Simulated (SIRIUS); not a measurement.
## Si under changes of volume

One of the cells (15.249 Å³/atom); the others are scaled copies at fixed shape and fractional positions:

```
Si
1.0
    -2.38708    2.38708    1.33807
     2.38708   -2.38708    1.33807
     2.38708    2.38708   -1.33807
Si
2
Direct
  0.50000 0.50000 0.00000
  0.25000 0.75000 0.50000
```

This isn't the form of Si at room conditions, which is diamond.

| Item | Value |
| --- | --- |
| Program | SIRIUS 7.12.0 |
| Functional | PBEsol |
| Potentials or basis | PseudoDojo 0.4.1 PBEsol standard (scalar relativistic) |
| Cutoff | 490 eV |
| Density cutoff | 1959 eV |
| k mesh | 11 × 11 × 11 |
| Occupations | fermi-dirac, width 0.05 eV |
| Spin | no spin polarisation |

```tsv
volume (Å³/atom)	energy over the lowest point (meV/atom)	pressure (GPa)
14.053	?	?
14.352	10.79	5.9
14.651	2.43	3.1
15.249	0.00	-1.6
15.548	4.95	-3.6
15.847	13.42	-5.4
```

**Question.** What does the run at 14.053 Å³/atom give?

**Answer.** Energy over the lowest point 24.65 meV/atom; pressure 9.0 GPa.

Worked out: A Birch-Murnaghan fit of order 3 (a polynomial in V^(-2/3)) to the other rows has its minimum at 15.03 Å³/atom with B0 = V·E''(V) = 115 GPa and B' = 4.6 at fixed shape and positions, which overstates the stiffness. It gives 24.68 meV/atom at 14.053 Å³/atom, against the run's 24.65, and -dE/dV = 9.0 GPa, against 9.0.

Energies are extrapolated to zero smearing.

Run times: 6 timed runs behind this (PBEsol single point; inputs of 2 atoms) took 22 to 33 s of wall time each (median 29 s), on one thread of AMD EPYC 7R43 (Zen 3). The hosts were shared with other jobs.
